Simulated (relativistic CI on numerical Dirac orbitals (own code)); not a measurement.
# Bk XXV (Bk²⁴⁺): levels and lines, part 2 of 2

Aim: the low levels of Bk²⁴⁺, their labels and the strongest lines; further runs change one setting each.

Calculated with an in-house relativistic CI code, version 4; Dirac-Coulomb-Breit CI, KLI orbitals optimised for each configuration.

**3. Slater integrals scaled by 0.9**

Settings of the run:

```ini
atom Bk  Z=97  charge=24  electrons=73
nucleus A=247  rms_radius_fm=5.8153
hamiltonian dirac-coulomb  breit=on  qed=on  c_scale=1
orbitals kli  potential=per-configuration
slater_scale 0.9
correlation none
mixing on
configurations
  [Xe] 4f14 5d5
  [Xe] 4f14 5d4 5f
  [Kr] 4d10 4f14 5s2 5p5 5d6
  [Xe] 4f14 5d4 6s
  [Xe] 4f14 5d4 5g
  [Kr] 4d10 4f14 5s 5p6 5d6
  [Kr] 4d10 4f14 5s2 5p5 5d5 5f
  [Xe] 4f14 5d4 6p
  [Xe] 4f14 5d3 5f 6s
  [Kr] 4d10 4f14 5s2 5p5 5d5 5g
  [Xe] 4f14 5d3 6s 6p
  [Kr] 4d10 4f14 5s 5p6 5d5 5f
  [Xe] 4f14 5d4 6d
  [Xe] 4f14 5d4 7s
  [Xe] 4f14 5d3 6s2
  [Xe] 4f14 5d2 5f 6s2
  [Xe] 4f14 5d2 5g 6s2
  [Kr] 4d10 4f14 5s2 5p5 5d3 5f 6s2
  [Kr] 4d10 4f14 5p6 5d7
  [Kr] 4d10 4f14 5p5 5d8
  [Kr] 4d10 4f14 5p5 5d7 5f
end
```

Main fields:

```text
{
  "status": "converged",
  "levels [i, E_cm, J2, conf, term, w_term, w_jj]": [
    [0, 0, 5, "5s2 5p6 5d5", "4P", 0.2552, 0.9518],
    [1, 92050.487, 5, "5s2 5p6 5d5", "6S", 0.3618, 0.9212],
    [2, 114654.86, 7, "5s2 5p6 5d5", "4G", 0.3317, 0.9834],
    [3, 118291.9, 3, "5s2 5p6 5d5", "4D", 0.4058, 0.9788],
    [4, 118470.81, 11, "5s2 5p6 5d5", "2H", 0.4255, 0.9806],
    [5, 127180.23, 9, "5s2 5p6 5d5", "2G", 0.3085, 0.9642],
    [6, 134115.61, 5, "5s2 5p6 5d5", "2D", 0.3117, 0.9373],
    [7, 140214.57, 1, "5s2 5p6 5d5", "4P", 0.4087, 0.9126],
    [8, 142229.38, 7, "5s2 5p6 5d5", "2F", 0.3953, 0.971],
    [9, 175732.34, 3, "5s2 5p6 5d5", "2D", 0.5953, 0.894],
    [10, 206647.34, 5, "5s2 5p6 5d5", "6S", 0.3247, 0.9077],
    [11, 221800.31, 7, "5s2 5p6 5d5", "4D", 0.5187, 0.9825],
    "... 388 more rows left out ..."
  ],
  "n_levels_all": 10734,
  "total_energy [Ha]": -31894.474825,
  "configurations [conf, odd, states, E_av_cm, breit_Ha, qed_Ha, corr_Ha]": [
    ["5s2 5p6 5d5", 0, 252, 273054, 45.61, 32.52, "-"],
    ["5s2 5p6 5d4 5f", 1, 2940, 1.48674e+06, 45.59, 32.52, "-"],
    ["5s2 5p5 5d6", 1, 1260, 1.56177e+06, 45.58, 32.52, "-"],
    ["5s2 5p6 5d4 6s", 0, 420, 1.47352e+06, 45.61, 32.54, "-"],
    ["5s2 5p6 5d4 5g", 0, 3780, 2.56149e+06, 45.59, 32.52, "-"],
    ["5s 5p6 5d6", 0, 420, 2.69808e+06, 45.58, 32.49, "-"],
    ["5s2 5p5 5d5 5f", 0, 21168, 2.76466e+06, 45.56, 32.52, "-"],
    ["5s2 5p6 5d4 6p", 1, 1260, 1.93001e+06, 45.61, 32.53, "-"],
    ["5s2 5p6 5d3 5f 6s", 1, 3360, 2.69845e+06, 45.59, 32.54, "-"],
    ["5s2 5p5 5d5 5g", 1, 27216, 3.84311e+06, 45.56, 32.52, "-"],
    ["5s2 5p6 5d3 6s 6p", 1, 1440, 3.14362e+06, 45.61, 32.54, "-"],
    ["5s 5p6 5d5 5f", 1, 7056, 3.9053e+06, 45.57, 32.49, "-"],
    ["5s2 5p6 5d4 6d", 0, 2100, 2.47548e+06, 45.6, 32.52, "-"],
    ["5s2 5p6 5d4 7s", 0, 420, 2.96429e+06, 45.6, 32.53, "-"],
    "... 7 more rows left out ..."
  ],
  "ionisation_energy [eV]": 651.854
}
```

Wall time 31 s (1 thread of Arm Neoverse N1, shared host).

How the levels moved (cm⁻¹, from the main run's lowest level): (levels that can't be paired are left out)

| level | main run | shift |
| --- | --- | --- |
| 5d5 [5d3/2^3 5d5/2^2] J=5/2 | 89359 | +2691.1 |
| 5d5 [5d3/2^3 5d5/2^2] J=7/2 | 114614 | +40.9 |
| 5d5 [5d3/2^3 5d5/2^2] J=3/2 | 118677 | -384.8 |
| 5d5 [5d3/2^3 5d5/2^2] J=11/2 | 118782 | -311.2 |
| 5d5 [5d3/2^3 5d5/2^2] J=5/2 (ii) | 135639 | -1523.3 |
| 5d5 [5d3/2^3 5d5/2^2] J=1/2 | 142065 | -1850.0 |
| 5d5 [5d3/2^3 5d5/2^2] J=7/2 (ii) | 145013 | -2783.9 |
| 5d5 [5d3/2^3 5d5/2^2] J=3/2 (ii) | 181337 | -5604.4 |
| 5d5 [5d3/2^2 5d5/2^3] J=5/2 | 204470 | +2176.9 |
| 5d5 [5d3/2^2 5d5/2^3] J=7/2 | 220567 | +1233.5 |
| 5d5 [5d3/2^2 5d5/2^3] J=11/2 | 222674 | +1056.9 |

**4. The first 3 configurations alone**

Settings of the run:

```ini
atom Bk  Z=97  charge=24  electrons=73
nucleus A=247  rms_radius_fm=5.8153
hamiltonian dirac-coulomb  breit=on  qed=on  c_scale=1
orbitals kli  potential=per-configuration
slater_scale 1
correlation none
mixing on
configurations
  [Xe] 4f14 5d5
  [Xe] 4f14 5d4 5f
  [Kr] 4d10 4f14 5s2 5p5 5d6
end
```

Main fields:

```text
{
  "status": "converged",
  "levels [i, E_cm, J2, conf, term, w_term, w_jj]": [
    [0, 0, 5, "5p6 5d5", "4P", 0.2693, 0.9467],
    [1, 89975.546, 5, "5p6 5d5", "6S", 0.3743, 0.906],
    [2, 116639.15, 7, "5p6 5d5", "4G", 0.3399, 0.9911],
    [3, 119332.59, 3, "5p6 5d5", "4D", 0.3984, 0.9839],
    [4, 122049.58, 11, "5p6 5d5", "2H", 0.4253, 0.9862],
    [5, 131269.07, 9, "5p6 5d5", "4G", 0.3066, 0.9648],
    [6, 137757.68, 5, "5p6 5d5", "4D", 0.2972, 0.9293],
    [7, 143255.81, 1, "5p6 5d5", "4P", 0.446, 0.897],
    [8, 148137.15, 7, "5p6 5d5", "2F", 0.3956, 0.9729],
    [9, 179786.95, 3, "5p6 5d5", "2D", 0.5921, 0.8738],
    [10, 205430.85, 5, "5p6 5d5", "6S", 0.3087, 0.8913],
    [11, 223551.99, 7, "5p6 5d5", "4D", 0.5217, 0.9886],
    [12, 226891.44, 11, "5p6 5d5", "2I", 0.5044, 0.9874],
    [13, 230572.85, 9, "5p6 5d5", "4G", 0.5991, 0.9632],
    [14, 236734.81, 1, "5p6 5d5", "4D", 0.7706, 0.9733],
    [15, 240003.73, 13, "5p6 5d5", "2I", 1, 1],
    "... 384 more rows left out ..."
  ],
  "n_levels_all": 563,
  "total_energy [Ha]": -31894.389526,
  "configurations [conf, odd, states, E_av_cm, breit_Ha, qed_Ha, corr_Ha]": [
    ["5p6 5d5", 0, 252, 254334, 45.61, 32.52, "-"],
    ["5p6 5d4 5f", 1, 2940, 1.46801e+06, 45.59, 32.52, "-"],
    ["5p5 5d6", 1, 1260, 1.54305e+06, 45.58, 32.52, "-"]
  ]
}
```

Wall time 1.1 s (1 thread of Arm Neoverse N1, shared host).

How the levels moved (cm⁻¹, from the main run's lowest level): (levels that can't be paired are left out)

| level | main run | shift |
| --- | --- | --- |
| 5d5 [5d3/2^3 5d5/2^2] J=5/2 | 89359 | +616.1 |
| 5d5 [5d3/2^3 5d5/2^2] J=7/2 | 114614 | +2025.2 |
| 5d5 [5d3/2^3 5d5/2^2] J=3/2 | 118677 | +655.9 |
| 5d5 [5d3/2^3 5d5/2^2] J=11/2 | 118782 | +3267.5 |
| 5d5 [5d3/2^3 5d5/2^2] J=9/2 | 128225 | +3043.6 |
| 5d5 [5d3/2^3 5d5/2^2] J=1/2 | 142065 | +1191.3 |
| 5d5 [5d3/2^3 5d5/2^2] J=7/2 (ii) | 145013 | +3123.9 |
| 5d5 [5d3/2^3 5d5/2^2] J=3/2 (ii) | 181337 | -1549.7 |
| 5d5 [5d3/2^2 5d5/2^3] J=5/2 | 204470 | +960.4 |
| 5d5 [5d3/2^2 5d5/2^3] J=7/2 | 220567 | +2985.2 |
| 5d5 [5d3/2^2 5d5/2^3] J=11/2 | 222674 | +4217.6 |

**5. Non-relativistic limit (c × 1000)**

Settings of the run:

```ini
atom Bk  Z=97  charge=24  electrons=73
nucleus A=247  rms_radius_fm=5.8153
hamiltonian dirac-coulomb  breit=off  qed=off  c_scale=1000
orbitals kli  potential=per-configuration
slater_scale 1
correlation none
mixing on
configurations
  [Xe] 4f14 5d5
  [Xe] 4f14 5d4 5f
  [Kr] 4d10 4f14 5s2 5p5 5d6
  [Xe] 4f14 5d4 6s
  [Xe] 4f14 5d4 5g
  [Kr] 4d10 4f14 5s 5p6 5d6
  [Kr] 4d10 4f14 5s2 5p5 5d5 5f
  [Xe] 4f14 5d4 6p
  [Xe] 4f14 5d3 5f 6s
  [Kr] 4d10 4f14 5s2 5p5 5d5 5g
  [Xe] 4f14 5d3 6s 6p
  [Kr] 4d10 4f14 5s 5p6 5d5 5f
  [Xe] 4f14 5d4 6d
  [Xe] 4f14 5d4 7s
  [Xe] 4f14 5d3 6s2
  [Xe] 4f14 5d2 5f 6s2
  [Xe] 4f14 5d2 5g 6s2
  [Kr] 4d10 4f14 5s2 5p5 5d3 5f 6s2
  [Kr] 4d10 4f14 5p6 5d7
  [Kr] 4d10 4f14 5p5 5d8
  [Kr] 4d10 4f14 5p5 5d7 5f
end
```

Main fields:

```text
{
  "status": "converged",
  "levels [i, E_cm, J2, conf, term, w_term, w_jj]": [
    [0, 0, 5, "5s2 5p6 5d5", "6S", 0.9864, 0.4246],
    [1, 56130.528, 5, "5s2 5p6 5d5", "4G", 0.9852, 0.3968],
    [2, 56130.528, 7, "5s2 5p6 5d5", "4G", 0.9852, 0.4373],
    [3, 56130.528, 9, "5s2 5p6 5d5", "4G", 0.9852, 0.6568],
    [4, 56130.528, 11, "5s2 5p6 5d5", "4G", 0.9852, 0.5123],
    [5, 69415.402, 7, "5s2 5p6 5d5", "4D", 0.9846, 0.5345],
    [6, 69415.402, 5, "5s2 5p6 5d5", "4D", 0.9846, 0.4426],
    [7, 69415.402, 3, "5s2 5p6 5d5", "4D", 0.9846, 0.3938],
    [8, 69415.402, 1, "5s2 5p6 5d5", "4D", 0.9846, 0.7877],
    [9, 72830.833, 1, "5s2 5p6 5d5", "4P", 0.9872, 0.5265],
    [10, 72830.833, 3, "5s2 5p6 5d5", "4P", 0.9872, 0.5344],
    [11, 72830.833, 5, "5s2 5p6 5d5", "4P", 0.9872, 0.3041],
    [12, 80293.67, 11, "5s2 5p6 5d5", "2I", 0.9849, 0.4728],
    [13, 80293.671, 13, "5s2 5p6 5d5", "2I", 0.9849, 0.9849],
    [14, 97435.705, 3, "5s2 5p6 5d5", "2D", 0.9853, 0.6603],
    [15, 97435.706, 5, "5s2 5p6 5d5", "2D", 0.9853, 0.3327],
    "... 384 more rows left out ..."
  ],
  "n_levels_all": 10734,
  "total_energy [Ha]": -28887.185164,
  "configurations [conf, odd, states, E_av_cm, breit_Ha, qed_Ha, corr_Ha]": [
    ["5s2 5p6 5d5", 0, 252, 131081, 0, 0, "-"],
    ["5s2 5p6 5d4 5f", 1, 2940, 1.28674e+06, 0, 0, "-"],
    ["5s2 5p5 5d6", 1, 1260, 1.06399e+06, 0, 0, "-"],
    ["5s2 5p6 5d4 6s", 0, 420, 1.72499e+06, 0, 0, "-"],
    ["5s2 5p6 5d4 5g", 0, 3780, 2.39597e+06, 0, 0, "-"],
    ["5s 5p6 5d6", 0, 420, 1.60733e+06, 0, 0, "-"],
    ["5s2 5p5 5d5 5f", 0, 21168, 2.20763e+06, 0, 0, "-"],
    ["5s2 5p6 5d4 6p", 1, 1260, 1.95292e+06, 0, 0, "-"],
    ["5s2 5p6 5d3 5f 6s", 1, 3360, 2.89124e+06, 0, 0, "-"],
    ["5s2 5p5 5d5 5g", 1, 27216, 3.31943e+06, 0, 0, "-"],
    ["5s2 5p6 5d3 6s 6p", 1, 1440, 3.56677e+06, 0, 0, "-"],
    ["5s 5p6 5d5 5f", 1, 7056, 2.7536e+06, 0, 0, "-"],
    ["5s2 5p6 5d4 6d", 0, 2100, 2.35981e+06, 0, 0, "-"],
    ["5s2 5p6 5d4 7s", 0, 420, 3.03391e+06, 0, 0, "-"],
    "... 7 more rows left out ..."
  ]
}
```

Run time: 27 s. Hardware: 1 thread of Arm Neoverse N1, shared host.

Shifts of the excitation energies against the main run, counted from its lowest level (cm⁻¹): (levels that can't be paired are left out)

| level | main run | shift |
| --- | --- | --- |
| 5d5 [5d3/2^3 5d5/2^2] J=7/2 | 114614 | -58483.4 |
| 5d5 [5d3/2^3 5d5/2^2] J=3/2 | 118677 | -49261.3 |
| 5d5 [5d3/2^3 5d5/2^2] J=9/2 | 128225 | -72094.9 |
| 5d5 [5d3/2^2 5d5/2^3] J=11/2 | 222674 | -142380.1 |

**6. What each setting moved**

This closing draws on all 2 parts.

| run | time | mean size of shift, levels followed (cm⁻¹) | lowest level | ionisation energy (eV) |
| --- | --- | --- | --- | --- |
| main run | 31 s | 0 | 5d5 [5d5/2] J=5/2 | 651.88 |
| Slater integrals scaled by 0.9 | 31 s | 1787 | 5d5 [5d5/2] J=5/2 | 651.85 |
| the first 3 configurations alone | 1.1 s | 2149 | 5d5 [5d5/2] J=5/2 | - |
| non-relativistic limit (c × 1000) | 27 s | 80555 | 5d5 6S5/2 | - |

The tabulated theoretical ionisation energy (NIST) is 652 eV.

**7. Summary of results**

```
                                                                          quantity                                                    value
                                                                      lowest level                                        5d5 [5d5/2] J=5/2
                                                                  first excitation                  5d5 [5d3/2^3 5d5/2^2] J=5/2, 89359 cm⁻¹
                                                  lowest level of the other parity             5p5 5d6 [5p3/2^3 5d5/2^2] J=11/2°, 127.63 eV
                                                               levels in the model                                                    10734
fastest E1 line (by rate) to the lowest level among the lowest 400 of 10734 levels  6.892 nm, from 5d4 5f [5d3/2^3 5d5/2 5f5/2] J=5/2° (iv)
                                                                 ionisation energy                                                651.88 eV
                                   ionisation energy, tabulated theoretical (NIST)                                                   652 eV
```

5d5 [5d5/2] J=5/2 comes out lowest; its LS label holds 26 % and its jj label 94 %; over the low levels the means are 43 and 94 %, so jj coupling describes them better. The ionisation energy agrees with the tabulated theoretical value within its uncertainty of 4 eV. The largest mover is «non-relativistic limit (c × 1000)» (80555 cm⁻¹ on average). NIST names this ground level 6S5/2; the leading computed term differs because terms mix. Lifetimes count radiative decay inside the model alone.
